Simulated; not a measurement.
# Cs2AgBiBr6: densities and their differences, part 2 of 2

For Cs2AgBiBr6 at its listed geometry, this session asks how the density differs from that of free atoms, which states sit where, how charge passes between sublattices, how the density follows a moved atom and where an added electron goes.

DFT PBE, scalar-relativistic, plane waves, PAW. The steps go on from the part before.

### 7 Moving Br7 by 0.05 Å

The shift is (-0.005, -0.017, -0.047) Å; all periodic copies of the atom move with it.

input.yaml

```yaml
crystal:
  lattice:
    - [0.0, 5.6161, 5.6161]
    - [5.6161, 0.0, 5.6161]
    - [5.6161, 5.6161, 0.0]
  atoms:
    - { symbol: Cs, position: [0.25, 0.25, 0.25] }
    - { symbol: Cs, position: [0.75, 0.75, 0.75] }
    - { symbol: Ag, position: [0.5, 0.5, 0.5] }
    - { symbol: Bi, position: [0.0, 0.0, 0.0] }
    - { symbol: Br, position: [0.25055, 0.74945, 0.25055] }
    - { symbol: Br, position: [0.25055, 0.74945, 0.74945] }
    - { symbol: Br, position: [0.7442064244, 0.2474735216, 0.7516489665] }
    - { symbol: Br, position: [0.74945, 0.25055, 0.25055] }
    - { symbol: Br, position: [0.25055, 0.25055, 0.74945] }
    - { symbol: Br, position: [0.74945, 0.74945, 0.25055] }
basis:
  ecutwfc: 420
  fft_grid_basis: typed
kpoints:
  mp_grid: { grid: [4, 4, 4] }
hamiltonian:
  xc: pbe
scf:
  occupations: { method: gaussian, width: 0.05 }
output:
  forces: true
  stress: true
  eigenvalues: true
  bader: true
  write_density: true
  volumetric_format: npy
```

Launch:

```console
$ dft run input.yaml --threads 2 --pin off --max-ram 4096MiB --backend cpu --events-out ev --progress --plain --runs-dir out
```

The log of the run (excerpt; [...] marks lines left out):

```text
Warning: RAYON_NUM_THREADS=2 ignored (pool sized by the plan → 2); use --threads N
[...]
Pseudopotentials: kind: paw
Pseudopotential: Cs, paw, valence charge 9, recommended cutoff 420 eV (normal), Cs.paw
Pseudopotential: Ag, paw, valence charge 19, recommended cutoff 420 eV (normal), Ag.paw
Pseudopotential: Bi, paw, valence charge 15, recommended cutoff 420 eV (normal), Bi.paw
Pseudopotential: Br, paw, valence charge 7, recommended cutoff 420 eV (normal), Br.paw
Functional definition: PBE
[...]
Crystal: 10 atoms, lattice volume = 354.270 Å³
Basis set: ecut = 420 eV, 6879 PW (Γ), exchange–correlation on 108×108×108 points (8 copies of the dense FFT grid, shifted against one another)
Bands: 57, of which v1, the nominal top of the filled ones, is band 47 counted from 1 (46 counted from 0)
Symmetry: 1 space group operations
Space group: P1 (ITA 1), of the structure as read, at distance tolerance 7.1e-5 Å
[...]
  atom   4  Bi    -0.00030167    -0.05323166    -0.00285514
  atom   5  Br    -0.00011489     0.27060317    -0.00108896
  atom   6  Br    -0.28079542    -0.00254881     0.00211471
  atom   7  Br     0.00269169    -0.18614612     0.02540533
  atom   8  Br     0.27825408    -0.00617249     0.00210408
[...]
--- Stress (GPa, compression-positive) ---
        1.869958      -0.000923       0.000186
       -0.000923       1.777924      -0.008751
        0.000186      -0.008751       1.870408
  P = ⅓ Tr σ = 1.8394 GPa (18.394 kbar)
--- Band table (eV; the first three rows and the last of 36) ---
[...]
--- Bader charges: 10 sites ---
  site symbol  charge [e]  shift [e]
     0     Cs      0.8622     0.0000
     1     Cs      0.8622     0.0000
     2     Ag      0.4976     0.0002
     3     Bi      1.3932     0.0000
     4     Br     -0.6013     0.0000
     5     Br     -0.6026     0.0000
     6     Br     -0.6038     0.0000
     7     Br     -0.6025     0.0000
     8     Br     -0.6023     0.0000
     9     Br     -0.6027     0.0000
  estimated error of the sums over rays = 5.7e-4 e
```

It took 60 s on 2 threads of Arm Neoverse V2, shared host; peak memory 0.89 GiB.

Change of the density less the rigid motion of the neutral atom's own density.

About 0.03 e is rearranged in the cell. 

The force on it changes by 0.06 eV/Å along the move, against it: a stiffness of about 1.2 eV/Å² for this sublattice shift.

### 8 Adding 0.5 electron a cell

A uniform background keeps the cell neutral, and the atoms stay fixed.

input.yaml

```yaml
crystal:
  lattice:
    - [0.0, 5.6161, 5.6161]
    - [5.6161, 0.0, 5.6161]
    - [5.6161, 5.6161, 0.0]
  atoms:
    - { symbol: Cs, position: [0.25, 0.25, 0.25] }
    - { symbol: Cs, position: [0.75, 0.75, 0.75] }
    - { symbol: Ag, position: [0.5, 0.5, 0.5] }
    - { symbol: Bi, position: [0.0, 0.0, 0.0] }
    - { symbol: Br, position: [0.25055, 0.74945, 0.25055] }
    - { symbol: Br, position: [0.25055, 0.74945, 0.74945] }
    - { symbol: Br, position: [0.74945, 0.25055, 0.74945] }
    - { symbol: Br, position: [0.74945, 0.25055, 0.25055] }
    - { symbol: Br, position: [0.25055, 0.25055, 0.74945] }
    - { symbol: Br, position: [0.74945, 0.74945, 0.25055] }
total_charge: -0.5
basis:
  ecutwfc: 420
  fft_grid_basis: typed
kpoints:
  mp_grid: { grid: [4, 4, 4] }
hamiltonian:
  xc: pbe
scf:
  occupations: { method: gaussian, width: 0.05 }
output:
  forces: true
  stress: true
  eigenvalues: true
  bader: true
  write_density: true
  volumetric_format: npy
```

Launch:

```console
$ dft run input.yaml --threads 2 --pin off --max-ram 4096MiB --backend cpu --events-out ev --progress --plain --runs-dir out
```

The log of the run:

```text
Warning: RAYON_NUM_THREADS=2 ignored (pool sized by the plan → 2); use --threads N
Engine: dft, aarch64-unknown-linux-gnu
Pseudopotentials: kind: paw
Pseudopotential: Cs, paw, valence charge 9, recommended cutoff 420 eV (normal), Cs.paw
Pseudopotential: Ag, paw, valence charge 19, recommended cutoff 420 eV (normal), Ag.paw
Pseudopotential: Bi, paw, valence charge 15, recommended cutoff 420 eV (normal), Bi.paw
Pseudopotential: Br, paw, valence charge 7, recommended cutoff 420 eV (normal), Br.paw
Functional definition: PBE
  parameter kappa = 0.804
  parameter beta = 0.06672455060314922
  exchange = pbe_x(kappa = kappa, mu = beta*pi^2/3)
  correlation = pbe_c(beta = beta)
Crystal: 10 atoms, lattice volume = 354.270 Å³
Basis set: ecut = 420 eV, 6879 PW (Γ), exchange–correlation on 108×108×108 points (8 copies of the dense FFT grid, shifted against one another)
Bands: 58, of which v1, the nominal top of the filled ones, is band 47 counted from 1 (46 counted from 0)
Symmetry: 48 space group operations
Space group: Fm-3m (ITA 225), of the structure as read, at distance tolerance 7.1e-5 Å
k-points: 8 of 64
Non-local potential: Cs, projectors of the file, l = 0: 3, l = 1: 2, l = 2: 2, l = 3: 2
Non-local potential: Ag, projectors of the file, l = 0: 3, l = 1: 2, l = 2: 2, l = 3: 1
Non-local potential: Bi, projectors of the file, l = 0: 2, l = 1: 2, l = 2: 2, l = 3: 2
Non-local potential: Br, projectors of the file, l = 0: 2, l = 1: 2, l = 2: 2
PAW form: soft (Blöchl's): semilocal exchange-correlation on the pseudo side does not see the compensation charge
PAW one-centre angular grid: Cs, 194 points (default); XC on 64 Gauss nodes
PAW one-centre angular grid: Ag, 590 points (default); XC on 64 Gauss nodes
PAW one-centre angular grid: Bi, 590 points (default); XC on 64 Gauss nodes
PAW one-centre angular grid: Br, 110 points (default); XC on 64 Gauss nodes
Initial density: superposition of atomic densities (neutral atoms scaled as one to the charged cell's electrons: chi_scale 0, normalization atom), corrected by the library's trained network
Initial wavefunctions: pseudopotential atomic-orbital guess
Functional: x = pbe(κ = 0.804, μ = 0.2195149727645171), c = pbe(β = 0.06672455060314922)
SCF iter   1: F=—  HF=-48036.083419 eV  |F-HF|=—  |Δ(HF+E_count)|=         —  Δρ=1.27e-2  dr2=6.66e-1  ethr=1.77e-3  ⟨swp⟩=10.4  Hψ=2263  notcnv=0  defer=5
preconditioner: auto → LDOS  [insulator: Δε(μ)=0.203 eV  Ē_g=10.190 eV  σ=0.050 eV  W_gap=0.83  n_scr=58 (ndim 8)  ℏωp=16.8 eV  f_vac=0.040  D(μ)=5.35/eV (n_scr^D=26)  ε∞_Penn≈3.7  β→1.0]
SCF iter   2: F=—  HF=-48036.243600 eV  |F-HF|=—  |Δ(HF+E_count)|=   1.60e-1  Δρ=1.97e-2  dr2=1.07e0  ethr=7.05e-4  ⟨swp⟩=2.9  Hψ=993  notcnv=0  defer=40
SCF iter   3: F=—  HF=-48035.949867 eV  |F-HF|=—  |Δ(HF+E_count)|=   2.94e-1  Δρ=6.55e-3  dr2=1.26e-1  ethr=7.05e-4  ⟨swp⟩=2.4  Hψ=939  notcnv=0  defer=36
SCF iter   4: F=—  HF=-48035.916912 eV  |F-HF|=—  |Δ(HF+E_count)|=   3.30e-2  Δρ=1.02e-3  dr2=1.52e-2  ethr=1.33e-4  ⟨swp⟩=2.4  Hψ=871  notcnv=0  defer=24
automatic band count: iteration 4 solves 56 bands in place of 58: the levels show a gap, and the empty bands left out lie too high to hold charge; the band table lists the bands solved (type scf.n_extra_bands for more)
SCF iter   5: F=—  HF=-48035.914408 eV  |F-HF|=—  |Δ(HF+E_count)|=   2.50e-3  Δρ=6.12e-4  dr2=4.07e-3  ethr=1.61e-5  ⟨swp⟩=1.5  Hψ=503  notcnv=0  defer=24
SCF iter   6: F=—  HF=-48035.913628 eV  |F-HF|=—  |Δ(HF+E_count)|=   7.80e-4  Δρ=1.84e-4  dr2=1.22e-4  ethr=4.31e-6  ⟨swp⟩=2.0  Hψ=668  notcnv=0  defer=24
SCF iter   7: F=—  HF=-48035.913628 eV  |F-HF|=—  |Δ(HF+E_count)|=   5.16e-7  Δρ=4.34e-5  dr2=6.54e-6  ethr=1.29e-7  ⟨swp⟩=2.0  Hψ=771  notcnv=0  defer=24
SCF iter   8: F=—  HF=-48035.913549 eV  |F-HF|=—  |Δ(HF+E_count)|=   7.91e-5  Δρ=1.22e-5  dr2=1.28e-6  ethr=6.92e-9  ⟨swp⟩=2.0  Hψ=758  notcnv=0  defer=24
SCF iter   9: F=-48035.913549 eV  HF=-48035.913549 eV  |F-HF|=3.64e-8  |Δ(HF+E_count)|=   2.27e-7  Δρ=3.13e-6  dr2=7.46e-8  ethr=1.06e-10  ⟨swp⟩=11.9  Hψ=2546  notcnv=0
SCF 1 converged in 9 iterations: F = -48035.913549 eV  dr2 = 7.46e-8
SCF converged after 9 iterations
Free energy (F): -48035.913549 eV
Harris-Foulkes:  -48035.913549 eV  (|F-HF|=3.64e-8)
Internal energy: -48035.906273 eV  (E = F + TS)
E sigma→0 (E₀):  -48035.909911 eV
Entropy (-TS):   -0.007276 eV (-0.728 meV/atom)
Fermi energy:    6.594698 eV
--- Per-component energies (eV) ---
  E_band       = -784.423521
  E_kinetic    = 1923.365470
  E_local      = -8323.694368  (includes V_loc(G=0)·N_el)
  E_nonlocal   = 1129.042539
  E_hartree    = 3280.099859
  E_xc         = -2277.901710
  E_vxc        = -1261.031841  (∫ρ·V_xc dr)
  E_paw        = -38180.849622  (= ΣΔE_a)
  E_vpaw       = -812.321675  (= ΣTr[D̂ρ^β])
  E_aug_tail   = -0.000083  (compensation charges beyond the density's cutoff)
  E_ewald      = -5585.968359
  E_smearing   = -0.007276  (= −TS)
  E_closure    = -0.000000  (closes the sum)
  E_deformation_potential = -5.358967  (in the stress; not in F)
  Σ components = -48035.913549   (vs F -48035.913549, Δ=0.00e0)
--- Forces (eV/Å), atoms counted from 1 ---
  atom   1  Cs    -0.00000000    -0.00000000    -0.00000000
  atom   2  Cs    -0.00000000    -0.00000000     0.00000000
  atom   3  Ag     0.00000000    -0.00000000    -0.00000000
  atom   4  Bi    -0.00000000    -0.00000000    -0.00000000
  atom   5  Br    -0.00000000     0.47486216     0.00000000
  atom   6  Br    -0.47486216     0.00000000     0.00000000
  atom   7  Br    -0.00000000    -0.47486216     0.00000000
  atom   8  Br     0.47486216    -0.00000000     0.00000000
  atom   9  Br     0.00000000     0.00000000     0.47486216
  atom  10  Br     0.00000000     0.00000000    -0.47486216
  max |Σ_I F_I| component: 1.11e-16 eV/Å
--- Stress (GPa, compression-positive) ---
        2.310409       0.000000      -0.000000
       -0.000000       2.310409       0.000000
        0.000000       0.000000       2.310409
  P = ⅓ Tr σ = 2.3104 GPa (23.104 kbar)
--- Band table (eV; the first three rows and the last of 8) ---
  k-point 0: bands = ["-85.5801", "-49.1001", "-49.1001", "-49.1001", "-18.1348", "-18.1348", "-18.0872", "-18.0872", "-18.0872", "-16.5674", "-16.5612", "-10.3380", "-9.7179", "-9.7179", "-9.7179", "-9.5045", "-9.5045", "-5.6646", "-3.4584", "-3.4584", "-3.4584", "-3.3949", "-3.3949", "-3.3949", "0.2516", "0.2516", "0.2516", "0.8545", "0.8545", "1.2526", "1.2526", "1.2526", "1.6098", "2.4806", "2.4806", "2.4806", "2.6036", "2.6036", "2.6036", "2.8267", "2.8267", "2.8267", "3.2240", "3.2240", "3.2240", "3.9405", "3.9405", "6.9475", "6.9475", "6.9475", "7.9503", "8.7911", "8.7911", "9.4928", "9.6547", "9.7354"]
  k-point 1: bands = ["-85.5801", "-49.1001", "-49.1001", "-49.1001", "-18.1348", "-18.1348", "-18.0872", "-18.0872", "-18.0872", "-16.5663", "-16.5619", "-10.2921", "-9.7914", "-9.7000", "-9.7000", "-9.5255", "-9.5255", "-5.6015", "-3.4391", "-3.4391", "-3.4135", "-3.3934", "-3.3934", "-3.3699", "-0.1213", "0.1429", "0.1429", "1.1909", "1.1909", "1.2479", "1.3100", "1.3100", "1.8115", "2.2576", "2.2576", "2.4249", "2.6784", "2.6784", "2.6847", "2.8434", "2.8434", "2.9421", "2.9699", "2.9699", "3.1228", "3.5321", "3.5321", "6.4400", "7.6471", "7.6471", "8.5096", "9.1443", "9.1443", "9.4913", "9.9596", "10.0356"]
  k-point 2: bands = ["-85.5801", "-49.1001", "-49.1001", "-49.1001", "-18.1348", "-18.1348", "-18.0872", "-18.0872", "-18.0872", "-16.5639", "-16.5639", "-10.2288", "-9.8815", "-9.6763", "-9.6763", "-9.5523", "-9.5523", "-5.5376", "-3.4066", "-3.4066", "-3.4051", "-3.4051", "-3.3565", "-3.3555", "-0.3876", "0.0741", "0.0741", "1.2918", "1.3770", "1.3770", "1.6276", "1.7074", "1.7074", "2.1214", "2.1214", "2.2823", "2.2823", "2.5378", "2.7221", "2.7221", "2.8741", "2.9136", "2.9385", "2.9385", "3.1945", "3.2897", "3.2897", "5.9349", "8.3757", "8.3757", "9.2572", "9.3973", "9.7164", "9.7164", "9.9019", "9.9019"]
  k-point 7: bands = ["-85.5801", "-49.1001", "-49.1001", "-49.1001", "-18.1348", "-18.1348", "-18.0872", "-18.0872", "-18.0872", "-16.5638", "-16.5638", "-10.2085", "-9.8120", "-9.7248", "-9.7248", "-9.5836", "-9.5339", "-5.5225", "-3.3874", "-3.3874", "-3.3832", "-3.3821", "-3.3604", "-3.3604", "-0.1222", "0.4132", "0.4132", "0.7652", "1.0630", "1.2560", "1.2560", "1.4613", "1.9114", "2.0326", "2.0326", "2.2261", "2.3045", "2.3271", "2.3271", "2.7369", "2.7369", "2.8086", "2.9619", "2.9871", "2.9871", "3.3293", "4.5300", "7.2882", "7.6949", "7.6949", "9.9072", "10.0723", "10.0723", "10.1858", "10.2854", "10.2854"]
--- Bader charges: 10 sites ---
  site symbol  charge [e]  shift [e]
     0     Cs      0.8511     0.0000
     1     Cs      0.8511     0.0000
     2     Ag      0.3867     0.0001
     3     Bi      1.2148     0.0000
     4     Br     -0.6339     0.0000
     5     Br     -0.6339     0.0000
     6     Br     -0.6339     0.0000
     7     Br     -0.6339     0.0000
     8     Br     -0.6339     0.0000
     9     Br     -0.6339     0.0000
  estimated error of the sums over rays = 5.6e-4 e
```

Wall time 29 s (2 threads of Arm Neoverse V2, shared host); peak memory 0.73 GiB.

Change of density for each electron added.

Density after less before, for each carrier, in a lattice plane of the grid's cell (edges 7.94 and 7.94 Å, at 0.250 of the third edge), which holds Cs and Br.

Values in 10⁻³ per Å³, 12 rows by 12 columns:
```
 5.91  0.31  2.30  3.18  1.85  1.28  1.83  3.17  2.38  0.32  5.62 10.62
 5.87 -0.85  7.46  2.89  2.75  2.23  2.21  2.75  2.76  7.17 -1.19  5.62
 3.11  0.32  7.17  1.08  3.11  2.87  3.93  2.87  3.11  1.08  7.17  0.32
 1.39  1.42  2.33  2.58  3.31  3.20  6.15  6.07  3.11  3.11  2.76  2.38
 1.55  1.02  1.57  3.16  2.70  2.95  6.16  8.05  6.07  2.87  2.75  3.17
 1.19  0.47  0.46  1.20  1.84  2.26  4  6.16  6.15  3.93  2.21  1.83
 0.54  0.32  0.79  0.39  0.55  1.28  2.26  2.95  3.20  2.87  2.23  1.28
 0.54  0.76  3.17  3.05  0.73  0.55  1.84  2.70  3.31  3.11  2.75  1.85
 1.19  0.38  3.05 -0.55  3.05  0.39  1.20  3.16  2.58  1.08  2.89  3.18
 1.55  0.47  0.76  3.05  3.17  0.79  0.46  1.57  2.33  7.17  7.46  2.30
 1.45  1.01  0.47  0.38  0.76  0.32  0.47  1.02  1.42  0.32 -0.85  0.31
 3.23  1.45  1.55  1.19  0.54  0.54  1.19  1.55  1.39  3.11  5.87  5.91
```
Columns run along the first of these edges and rows up along the second, over one cell in 12 and 12 even steps from the bottom left corner. Atoms in the plane (fractional): Cs at (0.25, 0.25), Br at (0.75, 0.75), Br at (0.75, 0.25), Br at (0.25, 0.75).

> Describe the change of density.

In space (atomic cells sized by Bader volumes, not orbital character) the change of density that the added electron brings, screening included, divides as Br about 60 %, Bi about 20 %, Ag about 10 % and Cs about 10 %; this need not match the band edge's orbital character.
Outside the cores it is densest 1.1 Å from a Bi nucleus.
There is almost no counter-flow of charge.

### 9 Outcome

The summary covers parts 1 to 2.

| quantity | value |
| --- | --- |
| gap on the mesh | 1.26 eV |
| pressure | 1.9 GPa |
| Bader charges | Cs +0.86, Ag +0.50, Bi +1.40, Br -0.60 e |
| the top of the valence band | Br 4p (65 %), Ag 4d (20 %) and Bi 6s (10 %) |
| the bottom of the conduction band | Bi 6p (55 %), Ag 5s (25 %) and Br 4p (15 %) |
| stiffness against the shift of Br7 | 1.2 eV/Å² |

In space (atomic cells sized by Bader volumes, not orbital character) the change of density that the added electron brings, screening included, divides as Br about 60 %, Bi about 20 %, Ag about 10 % and Cs about 10 %; this need not match the band edge's orbital character. These runs have no spin-orbit coupling; with Bi it would split and shift bands.

These are semilocal Kohn-Sham gaps, which aren't the measured quantity. Such gaps usually fall short of the measured ones; spin-orbit coupling, left out here, narrows gaps with Bi, so the two errors partly cancel.
